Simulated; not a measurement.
# Be3Se2O: one candidate of a structure search, part 3 of 3

Where does this trial cell of Be3Se2O go when cell and atoms are let free?

DFT PBE, scalar-relativistic, plane waves, PAW.

### Step 5. Relaxing again on a mesh for the new cell

input.yaml

```yaml
crystal:
  lattice:
    - [5.8142321862, 3.2e-09, 0.0]
    - [-2.9071160959, 5.0352727752, 0.0]
    - [0.0, 0.0, 3.1987176176]
  atoms:
    - { symbol: Be, position: [0.5, 0.0, 0.5] }
    - { symbol: Be, position: [0.0, 0.5, 0.5] }
    - { symbol: Be, position: [0.5, 0.5, 0.5] }
    - { symbol: Se, position: [0.6666666667, 0.3333333333, 0.0] }
    - { symbol: Se, position: [0.3333333333, 0.6666666667, 0.0] }
    - { symbol: O, position: [0.0, 0.0, 0.0], spin: 1.07 }
basis:
  ecutwfc: 420
kpoints:
  mp_grid: { grid: [6, 6, 12] }
hamiltonian:
  xc: pbe
scf:
  occupations: { method: gaussian, width: 0.1 }
output:
  forces: true
  stress: true
  eigenvalues: true
  populations: true
magnetization:
  spin_polarized: true
relax:
  adjacent_minimum: "off"
  f_tol: 0.01
  max_steps: 80
  cell: { stress_tol: 0.05 }
```

On the command line:

```console
> dft run input.yaml --threads 1 --pin off --max-ram 2560MiB --backend cpu --events-out ev --progress --plain --runs-dir out
```

Log:

```text
Warning: RAYON_NUM_THREADS=1 ignored (pool sized by the plan → 1); use --threads N
Engine: dft, x86_64-unknown-linux-gnu
Pseudopotentials: kind: paw
Pseudopotential: Be, paw, valence charge 2, recommended cutoff 420 eV (normal), Be.paw
Pseudopotential: Se, paw, valence charge 16, recommended cutoff 420 eV (normal), Se.paw
Pseudopotential: O, paw, valence charge 6, recommended cutoff 420 eV (normal), O.paw
Functional definition: PBE
  parameter kappa = 0.804
  parameter beta = 0.06672455060314922
  exchange = pbe_x(kappa = kappa, mu = beta*pi^2/3)
  correlation = pbe_c(beta = beta)
Crystal: 6 atoms, lattice volume = 93.646 Å³
Basis set: ecut = 420 eV, 1823 PW (Γ), exchange–correlation on 80×80×48 points (8 copies of the dense FFT grid, shifted against one another)
Bands: 29, of which v1, the nominal top of the filled ones, is band 22 counted from 1 (21 counted from 0)
Symmetry: 24 space group operations
Space group: P6/mmm (ITA 191), of the structure as read, at distance tolerance 4.5e-5 Å
Magnetic group: BNS 191.233 (UNI 1463), of the structure as read, at distance tolerance 4.5e-5 Å
k-points: 49 of 432
Non-local potential: Be, projectors of the file, l = 0: 2, l = 1: 2, l = 2: 1
Non-local potential: Se, projectors of the file, l = 0: 2, l = 1: 2, l = 2: 3, l = 3: 1
Non-local potential: O, projectors of the file, l = 0: 2, l = 1: 2, l = 2: 1
PAW form: soft (Blöchl's): semilocal exchange-correlation on the pseudo side does not see the compensation charge
PAW one-centre angular grid: Be, 110 points (default); XC on 64 Gauss nodes
PAW one-centre angular grid: Se, 590 points (default); XC on 64 Gauss nodes
PAW one-centre angular grid: O, 110 points (default); XC on 64 Gauss nodes
Starting moments: Σ|m| = 1.07 μB on 1 of 6 sites
Initial wavefunctions: pseudopotential atomic-orbital guess
Functional: x = pbe(κ = 0.804, μ = 0.2195149727645171), c = pbe(β = 0.06672455060314922)
SCF iter   1: F=—  HF=-11783.295187 eV  |F-HF|=—  |Δ(HF+E_count)|=         —  Δρ=9.96e-2 (↑8.72e-2 ↓9.96e-2)  dr2=5.96e1  dr2_m=1.09e-1  M=1.543 μB ∫|m|=1.635 μB  β_m=1.00  ethr=3.10e-3  ⟨swp⟩=6.9  Hψ=13492  notcnv=0
preconditioner: auto → Kerker (q_TF=auto, 2.406 Å⁻¹)  [metal: Δε(μ)=0.013 eV  Ē_g=9.765 eV  σ=0.100 eV  W_gap=0.08  n_scr=26 (ndim 8)  ℏωp=18.8 eV  f_vac=0.000  D(μ)=4.95/eV (n_scr^D=44)]
spin=Collinear: Kerker preconditioning applied to the charge; magnetization (m = ρ↑ − ρ↓) channel mixes plain (no charge-response kernel on spin).
SCF iter   2: F=—  HF=-11779.355629 eV  |F-HF|=—  |Δ(HF+E_count)|=    3.94e0  Δρ=6.98e-2 (↑2.97e-2 ↓6.98e-2)  dr2=9.14e0  dr2_m=5.95e-1  M=0.354 μB ∫|m|=0.556 μB  β_m=0.30  ethr=3.10e-3  ⟨swp⟩=3.9  Hψ=6347  notcnv=0  defer=129
SCF iter   3: F=—  HF=-11778.670092 eV  |F-HF|=—  |Δ(HF+E_count)|=   6.86e-1  Δρ=1.67e-2 (↑1.47e-2 ↓1.67e-2)  dr2=1.12e0  dr2_m=1.13e-1  M=1.168 μB ∫|m|=1.295 μB  β_m=1.00  ethr=3.10e-3  ⟨swp⟩=2.4  Hψ=5234  notcnv=0  defer=168
SCF iter   4: F=—  HF=-11778.484521 eV  |F-HF|=—  |Δ(HF+E_count)|=   1.86e-1  Δρ=1.44e-2 (↑4.08e-3 ↓1.44e-2)  dr2=1.95e-1  dr2_m=4.97e-2  M=0.877 μB ∫|m|=1.124 μB  β_m=0.30  ethr=2.55e-3  ⟨swp⟩=2.0  Hψ=4604  notcnv=0  defer=135
SCF iter   5: F=—  HF=-11778.475806 eV  |F-HF|=—  |Δ(HF+E_count)|=   8.72e-3  Δρ=8.09e-3 (↑4.44e-3 ↓8.09e-3)  dr2=4.58e-2  dr2_m=2.33e-2  M=0.909 μB ∫|m|=1.146 μB  β_m=1.00  ethr=4.44e-4  ⟨swp⟩=2.0  Hψ=4350  notcnv=0  defer=139
SCF iter   6: F=—  HF=-11778.499056 eV  |F-HF|=—  |Δ(HF+E_count)|=   2.33e-2  Δρ=3.13e-3 (↑1.83e-3 ↓3.13e-3)  dr2=1.18e-2  dr2_m=2.77e-3  M=0.881 μB ∫|m|=1.140 μB  β_m=0.30  ethr=1.04e-4  ⟨swp⟩=3.0  Hψ=5268  notcnv=0  defer=139
SCF iter   7: F=—  HF=-11778.507336 eV  |F-HF|=—  |Δ(HF+E_count)|=   8.28e-3  Δρ=2.31e-3 (↑2.31e-3 ↓1.80e-3)  dr2=1.14e-2  dr2_m=1.62e-3  M=0.916 μB ∫|m|=1.163 μB  β_m=1.00  ethr=2.68e-5  ⟨swp⟩=2.0  Hψ=4003  notcnv=0  defer=139
SCF iter   8: F=—  HF=-11778.510474 eV  |F-HF|=—  |Δ(HF+E_count)|=   3.14e-3  Δρ=3.46e-3 (↑1.06e-3 ↓3.46e-3)  dr2=1.34e-2  dr2_m=2.75e-3  M=0.850 μB ∫|m|=1.125 μB  β_m=0.30  ethr=2.60e-5  ⟨swp⟩=2.0  Hψ=4879  notcnv=0  defer=139
SCF iter   9: F=—  HF=-11778.512543 eV  |F-HF|=—  |Δ(HF+E_count)|=   2.07e-3  Δρ=1.34e-3 (↑7.38e-4 ↓1.34e-3)  dr2=7.29e-4  dr2_m=7.24e-4  M=0.877 μB ∫|m|=1.143 μB  β_m=0.30  ethr=2.60e-5  ⟨swp⟩=1.7  Hψ=3475  notcnv=0  defer=139
SCF iter  10: F=—  HF=-11778.513561 eV  |F-HF|=—  |Δ(HF+E_count)|=   1.02e-3  Δρ=9.29e-4 (↑6.74e-4 ↓9.29e-4)  dr2=5.43e-4  dr2_m=4.37e-4  M=0.884 μB ∫|m|=1.148 μB  β_m=0.30  ethr=1.66e-6  ⟨swp⟩=2.0  Hψ=5002  notcnv=0  defer=139
Mixer restart at iter 10: flushing history
spin-set hold released at iteration 10 (site moments contracting): the magnetisation degrees of freedom join the quasi-Newton model from the next iteration; the mixer history was flushed
SCF iter  11: F=—  HF=-11778.514386 eV  |F-HF|=—  |Δ(HF+E_count)|=   8.25e-4  Δρ=1.24e-3 (↑4.53e-4 ↓1.24e-3)  dr2=4.12e-4  dr2_m=5.90e-4  M=0.871 μB ∫|m|=1.140 μB  β_m=0.61  ethr=1.23e-6  ⟨swp⟩=2.0  Hψ=3307  notcnv=0  defer=139
SCF iter  12: F=—  HF=-11778.515319 eV  |F-HF|=—  |Δ(HF+E_count)|=   9.32e-4  Δρ=8.60e-4 (↑3.76e-4 ↓8.60e-4)  dr2=3.49e-4  dr2_m=2.70e-4  M=0.877 μB ∫|m|=1.146 μB  β_m=0.48  ethr=9.36e-7  ⟨swp⟩=2.0  Hψ=3879  notcnv=0  defer=139
SCF iter  13: F=—  HF=-11778.515851 eV  |F-HF|=—  |Δ(HF+E_count)|=   5.33e-4  Δρ=5.01e-4 (↑1.44e-4 ↓5.01e-4)  dr2=1.08e-4  dr2_m=8.13e-5  M=0.869 μB ∫|m|=1.142 μB  β_m=0.78  ethr=7.93e-7  ⟨swp⟩=2.0  Hψ=3954  notcnv=0  defer=139
SCF iter  14: F=—  HF=-11778.515936 eV  |F-HF|=—  |Δ(HF+E_count)|=   8.43e-5  Δρ=8.49e-5 (↑5.12e-5 ↓8.49e-5)  dr2=2.52e-5  dr2_m=9.12e-7  M=0.869 μB ∫|m|=1.143 μB  β_m=0.74  ethr=2.46e-7  ⟨swp⟩=2.3  Hψ=5079  notcnv=0  defer=139
SCF iter  15: F=—  HF=-11778.515939 eV  |F-HF|=—  |Δ(HF+E_count)|=   3.30e-6  Δρ=5.23e-5 (↑3.15e-5 ↓5.23e-5)  dr2=1.12e-5  dr2_m=2.35e-7  M=0.869 μB ∫|m|=1.142 μB  β_m=0.87  ethr=5.74e-8  ⟨swp⟩=2.1  Hψ=4355  notcnv=0  defer=139
SCF iter  16: F=—  HF=-11778.515940 eV  |F-HF|=—  |Δ(HF+E_count)|=   1.61e-6  Δρ=1.31e-5 (↑9.93e-6 ↓1.31e-5)  dr2=5.93e-7  dr2_m=4.63e-8  M=0.869 μB ∫|m|=1.142 μB  β_m=0.94  ethr=2.55e-8  ⟨swp⟩=1.7  Hψ=2781  notcnv=0  defer=139
SCF iter  17: F=—  HF=-11778.515941 eV  |F-HF|=—  |Δ(HF+E_count)|=   2.27e-7  Δρ=8.57e-6 (↑2.72e-6 ↓8.57e-6)  dr2=7.55e-8  dr2_m=2.17e-8  M=0.868 μB ∫|m|=1.142 μB  β_m=0.97  ethr=2.27e-10  ⟨swp⟩=8.0  Hψ=11949  notcnv=0
SCF iter  18: F=—  HF=-11778.515941 eV  |F-HF|=—  |Δ(HF+E_count)|=   2.13e-8  Δρ=4.81e-6 (↑8.69e-7 ↓4.81e-6)  dr2=3.37e-8  dr2_m=5.09e-9  M=0.868 μB ∫|m|=1.142 μB  β_m=0.98  ethr=1.72e-10  ⟨swp⟩=3.5  Hψ=6589  notcnv=0
SCF iter  19: F=-11778.515941 eV  HF=-11778.515941 eV  |F-HF|=2.38e-9  |Δ(HF+E_count)|=  3.69e-10  Δρ=1.11e-6 (↑2.97e-7 ↓1.11e-6)  dr2=2.85e-9  dr2_m=1.92e-10  M=0.868 μB ∫|m|=1.142 μB  ethr=7.66e-11  ⟨swp⟩=2.9  Hψ=6100  notcnv=0
SCF 1 converged in 19 iterations: F = -11778.515941 eV  dr2 = 2.85e-9
relax step   1: F+E_penalty+E_count = -11778.51594067 eV  Δ(F+E_penalty+E_count) = +0.000e0 eV  max|allowed force component| = 1.542e-17 eV/Å  Δτ_max = 0.0000 Å  P = +0.010 GPa  Ω = 93.646 Å³  (19 SCF iters, dr2 threshold 1.00e-7 eV, accepted)
Initial density: handed on by an earlier stage of this run
Starting moments: Σ|m| = 1.07 μB on 1 of 6 sites; this step starts from the density that it was given
Initial wavefunctions: pseudopotential atomic-orbital guess (no wavefunctions were taken with the density)
iter 1 solved again at ethr=4.40e-6 eV; its pass at ethr=3.10e-3 eV (dr2=1.94e-3 eV) is discarded
SCF iter   1: F=—  HF=-11778.515941 eV  |F-HF|=—  |Δ(HF+E_count)|=         —  Δρ=1.60e-6 (↑7.46e-7 ↓1.60e-6)  dr2=7.02e-9  dr2_m=3.06e-10  M=0.868 μB ∫|m|=1.142 μB  β_m=0.30  ethr=4.40e-6  ⟨swp⟩=2.1  Hψ=18720  notcnv=0
eigensolver tolerance schedule: the retry pair's looser diagonalisation over-reported the residual by 275524.00 of it (diagonalisation noise at an unbounded share of the residual, at the tolerance the schedule requests for it); recorded, not acted on — ethr = c·dr2/N_el stays at c = 1.0e-1
preconditioner: auto → Kerker (q_TF=auto, 2.406 Å⁻¹)  [metal: Δε(μ)=0.005 eV  Ē_g=9.635 eV  σ=0.100 eV  W_gap=0.03  n_scr=26 (ndim 8)  ℏωp=18.8 eV  f_vac=0.000  D(μ)=3.55/eV (n_scr^D=32)]
spin=Collinear: Kerker preconditioning applied to the charge; magnetization (m = ρ↑ − ρ↓) channel mixes plain (no charge-response kernel on spin).
SCF iter   2: F=—  HF=-11778.515941 eV  |F-HF|=—  |Δ(HF+E_count)|=   9.12e-8  Δρ=1.26e-6 (↑4.11e-7 ↓1.26e-6)  dr2=2.92e-9  dr2_m=2.07e-10  M=0.868 μB ∫|m|=1.142 μB  β_m=0.24  ethr=1.60e-11  ⟨swp⟩=3.7  Hψ=6682  notcnv=0
SCF iter   3: F=—  HF=-11778.515941 eV  |F-HF|=—  |Δ(HF+E_count)|=  1.89e-10  Δρ=2.39e-7 (↑1.79e-7 ↓2.39e-7)  dr2=8.52e-11  dr2_m=1.20e-11  M=0.868 μB ∫|m|=1.142 μB  β_m=0.28  ethr=6.63e-12  ⟨swp⟩=1.2  Hψ=2865  notcnv=0
SCF iter   4: F=-11778.515941 eV  HF=-11778.515941 eV  |F-HF|=4.73e-11  |Δ(HF+E_count)|=  2.55e-11  Δρ=1.59e-7 (↑1.43e-7 ↓1.59e-7)  dr2=4.71e-11  dr2_m=7.13e-12  M=0.868 μB ∫|m|=1.142 μB  ethr=1.00e-12  ⟨swp⟩=4.0  Hψ=8827  notcnv=0
SCF 2 converged in 4 iterations: F = -11778.515941 eV  dr2 = 4.71e-11
relax step   2: F+E_penalty+E_count = -11778.51594068 eV  Δ(F+E_penalty+E_count) = -2.281e-9 eV  max|allowed force component| = 1.079e-17 eV/Å  Δτ_max = 0.0000 Å  P = +0.010 GPa  Ω = 93.646 Å³  stress off target by 1.57e-2 GPa  SCF on the basis re-selected at this cell (its energy is not comparable with the rows above)  (4 SCF iters)
basis re-selected at this cell: Δ(F+E_penalty+E_count) = -2.281e-9 eV, ΔP = -0.000 GPa vs the last step (what re-selecting the basis moved, of the pressure what is left beyond the Pulay correction that the steps carried, after the strain that the cell walked since its last selection, with what the two solves' SCF thresholds leave and, on support functions, any second-order correction that the steps lacked; it is no measure of the basis error at this ecutwfc). This SCF's stress stands 1.57e-2 GPa from its target on what of the cell is left free (relax.cell.stress_tol is 5.00e-2 GPa) and its largest allowed force component is 1.08e-17 eV/Å (relax.f_tol is 1.00e-2 eV/Å): within both
SCF converged after 4 iterations
Magnetization: 0.8684 μB (22.4342 up, 21.5658 down)
Absolute magnetization: 1.1415 μB (∫|ρ↑−ρ↓|, with the PAW one-centre terms)
Spin contamination: 0.1185 ħ² per cell (⟨S²⟩ above its minimum at these occupations)
Per-site moments (μB) at R_I (Å): [(-0.01051395391158538, 0.9563469418952327), (-0.010513953911585465, 0.956346941895233), (-0.010513953911585569, 0.956346941895233), (0.004379992551834257, 0.9563469418952327), (0.00437999255183422, 0.9563469418952327), (0.9842773343921758, 1.31947101726)]
Free energy (F): -11778.515941 eV
Harris-Foulkes:  -11778.515941 eV  (|F-HF|=4.73e-11)
Internal energy: -11778.498183 eV  (E = F + TS)
E sigma→0 (E₀):  -11778.507062 eV
Entropy (-TS):   -0.017758 eV (-2.960 meV/atom)
Fermi energy:    6.714137 eV
--- Per-component energies (eV) ---
  E_band       = -828.808866
  E_kinetic    = 460.946178
  E_local      = -5869.244309  (includes V_loc(G=0)·N_el)
  E_nonlocal   = -1129.192061
  E_hartree    = 2827.605948
  E_xc         = -336.781270
  E_vxc        = -346.825936  (∫ρ·V_xc dr)
  E_paw        = -4157.427039  (= ΣΔE_a)
  E_vpaw       = 400.294218  (= ΣTr[D̂ρ^β])
  E_aug_tail   = 0.001089  (compensation charges beyond the density's cutoff)
  E_ewald      = -3574.406719
  E_smearing   = -0.017758  (= −TS)
  E_closure    = 0.000000  (closes the sum)
  Σ components = -11778.515941   (vs F -11778.515941, Δ=0.00e0)
--- Forces (eV/Å), atoms counted from 1 ---
  atom   1  Be    -0.00000000     0.00000000     0.00000000
  atom   2  Be    -0.00000000     0.00000000     0.00000000
  atom   3  Be     0.00000000    -0.00000000     0.00000000
  atom   4  Se    -0.00000000     0.00000000     0.00000000
  atom   5  Se     0.00000000    -0.00000000     0.00000000
  atom   6  O     -0.00000000    -0.00000000     0.00000000
  max |Σ_I F_I| component: 6.94e-18 eV/Å
--- Stress (GPa, compression-positive) ---
        0.007509       0.000000       0.000000
        0.000000       0.007509       0.000000
        0.000000       0.000000       0.015704
  P = ⅓ Tr σ = 0.0102 GPa (0.102 kbar)
--- Band table (eV; the first three rows and the last of 98) ---
  k-point 0 ↑: bands = ["-41.8045", "-41.8032", "-41.7953", "-41.7953", "-41.7946", "-41.7946", "-41.7657", "-41.7657", "-41.7643", "-41.7643", "-9.7184", "-8.8595", "-7.8437", "0.0284", "0.0284", "2.0551", "2.0551", "3.6141", "5.3446", "5.6423", "5.6423", "5.7696", "7.9715", "9.9090", "10.2964", "10.2964", "10.9767", "10.9767", "11.3426"]
  k-point 1 ↑: bands = ["-41.8040", "-41.8028", "-41.7954", "-41.7954", "-41.7947", "-41.7947", "-41.7657", "-41.7657", "-41.7643", "-41.7643", "-9.6949", "-8.8053", "-7.7658", "0.0837", "0.0837", "2.1446", "2.1446", "2.9766", "4.8647", "5.2489", "5.6693", "5.6693", "8.4313", "10.2793", "10.2793", "10.4740", "10.4740", "10.9791", "11.8272"]
  k-point 2 ↑: bands = ["-41.8028", "-41.8015", "-41.7957", "-41.7957", "-41.7950", "-41.7950", "-41.7657", "-41.7657", "-41.7643", "-41.7643", "-9.6343", "-8.6422", "-7.5380", "0.2432", "0.2432", "1.6826", "2.4096", "2.4096", "3.2492", "5.0025", "5.7454", "5.7454", "9.2015", "9.4350", "9.4350", "10.1417", "10.1417", "13.0762", "13.0965"]
  k-point 48 ↓: bands = ["-41.7971", "-41.7971", "-41.7965", "-41.7962", "-41.7962", "-41.7959", "-41.7653", "-41.7640", "-41.7640", "-41.7627", "-7.7795", "-7.0482", "-7.0482", "-1.4909", "-1.4909", "0.9081", "2.8639", "2.8639", "4.5162", "5.6257", "6.7523", "6.7523", "6.9466", "6.9466", "7.1181", "9.8502", "10.9418", "11.7543", "11.9926"]
--- Relaxed structure (1 steps of the walk, 1 accepted, 1 SCFs on fresh bases) ---
  F+E_penalty+E_count = -11778.51594068 eV   max|allowed force component| = 1.079e-17 eV/Å   (the final SCF, on the basis selected at the relaxed cell)
  cell:  # Å, volume = 93.6464 Å³
    - [5.814232186228675, 3.2165807842460445e-9, 0.0]
    - [-2.907116095899978, 5.035272775166876, 0.0]
    - [0.0, 0.0, 3.1987176176]
  atoms:
    - { symbol: Be, position: [0.5, -5.169878828456423e-26, 0.5] }
    - { symbol: Be, position: [0.0, 0.5, 0.5] }
    - { symbol: Be, position: [0.5, 0.49999999999999994, 0.5] }
    - { symbol: Se, position: [0.6666666666666667, 0.33333333333333326, 0.0] }
    - { symbol: Se, position: [0.3333333333333333, 0.6666666666666667, 0.0] }
    - { symbol: O, position: [0.0, 0.0, 0.0] }
--- Löwdin populations: 6 sites ---
  site symbol       q [e]    m [muB]
     0     Be      0.7091    -0.0057
     1     Be      0.7091    -0.0057
     2     Be      0.7091    -0.0057
     3     Se     16.9867     0.0110
     4     Se     16.9867     0.0110
     5      O      6.7559     0.9928
  spilling = 0.025987 (of n_electrons = 44.000000)
```

It took 39 s on 1 thread of Intel Xeon at 2.70GHz, shared host; peak memory 0.54 GiB.

The steps of the relaxation:

| step | E - E(step 1) (eV/cell) | largest force component (eV/Å) | pressure (GPa) | volume (Å³) |
| --- | --- | --- | --- | --- |
| 1 | 0.0000 | 0.0000 | 0.01 | 93.65 |
| 2 | 0.0000 | 0.0000 | 0.01 | 93.65 |

Step 1 is the start. Step 2 repeats the geometry before it on a plane-wave basis chosen anew for that cell, so its energy need not be comparable with the rows above.

|  | before | after | change |
| --- | --- | --- | --- |
| a (Å) | 5.814 | 5.814 | 0.0 % |
| b (Å) | 5.814 | 5.814 | 0.0 % |
| c (Å) | 3.199 | 3.199 | 0.0 % |
| volume (Å³/atom) | 15.61 | 15.61 | 0.0 % |
| shortest distance (Å) | 2.318 | 2.318 | 0.0 % |
| space group (0.01 Å) | P6/mmm | P6/mmm | same |

The run keeps the 24 symmetry operations of the start, so it could not have lowered the symmetry.

By site:

```tsv
atom	moment in the atom's sphere (μB)	Löwdin electrons
Be1	-0.01	0.71
Be2	-0.01	0.71
Be3	-0.01	0.71
Se4	0.00	16.99
Se5	0.00	16.99
O6	0.98	6.76
```

The Löwdin counts miss 1.14 of the 44 electrons, which the atomic orbitals do not span, so they are no charges.

### Step 6. Outcome

What follows sums up all 3 parts. Changes of volume or cell count from the first structure of part 1.

| quantity | value |
| --- | --- |
| symmetry at the end (tolerance 0.05 Å) | space group P6/mmm (No. 191) |
| conventional cell | a = 5.814 Å, b = 5.814 Å, c = 3.199 Å, α = 90.00°, β = 90.00°, γ = 120.00° |
| volume | 15.61 Å³/atom |
| energy over the elements (uncorrected; H, N, O, F and Cl as molecules) | +0.49 eV/atom |
| gap on the mesh | none (metal) |
| total moment | 0.87 μB/cell |

The space group P6/mmm (No. 191) is kept, and the volume per atom grows by 10.1 % from the first guess. With a positive formation energy it can't be a ground state. No finished test with a distortion of lower symmetry is shown, so the end may be a saddle point. Other magnetic orders were not searched.
